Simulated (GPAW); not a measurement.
Ga3Se:

```
Se Ga
1.0
     4.43246    0.00000    0.00000
     0.00000    4.43246    0.00000
     0.00000    0.00000    4.43246
Se Ga
1 3
Direct
  0.00000 0.00000 0.00000
  0.50000 0.50000 0.00000
  0.50000 0.00000 0.50000
  0.00000 0.50000 0.50000
```

The cell comes from a database or a generator and needn't be the stable form of this composition.

| Item | Value |
| --- | --- |
| Program | GPAW 26.7.0 |
| Task | relaxation of cell and atoms |
| Functional | PBEsol |
| Dispersion | D4 |
| Potentials or basis | PAW data sets generated in the run's folder for this functional |
| Cutoff | 600 eV |
| Basis | pw |
| k mesh | 6 × 6 × 6 |
| Occupations | fermi-dirac, width 0.05 eV |
| Spin | no spin polarisation |

At the start: pressure -5.6 GPa; volume 21.77 Å³/atom.

**Question.** How do energy, volume and symmetry change on relaxing?

**Answer.** Over 5 steps the energy falls by 52.1 meV/atom and the volume is 19.13 Å³/atom (-12.1 %); space group Pm-3m (No. 221, to 0.05 Å).

Step by step:
```tsv
step	energy change (eV)	largest force (eV/Å)	pressure (GPa)	volume (Å³)
1	0.0000	0.0000	-5.60	87.08
2	-0.0244	0.0000	-5.36	86.38
3	-0.1958	0.0000	1.80	74.34
4	-0.2082	0.0000	-0.28	76.89
5	-0.2084	0.0000	-0.01	76.53
```

Final structure:
```
Se Ga
1.0
     4.24563    0.00000    0.00000
     0.00000    4.24563    0.00000
     0.00000    0.00000    4.24563
Se Ga
1 3
Direct
  0.00000 0.00000 0.00000
  0.50000 0.50000 0.00000
  0.50000 0.00000 0.50000
  0.00000 0.50000 0.50000
```

Caveat: the real-space grid changes only in steps as the cell moves; pairwise dispersion overbinds metals, which lowers pressure and volume.

The PBEsol+D4 cell relaxation behind this (4 atoms in its input) took 90 s of wall time on one thread of Arm Neoverse V1. The host was shared with other jobs, which can slow a run.
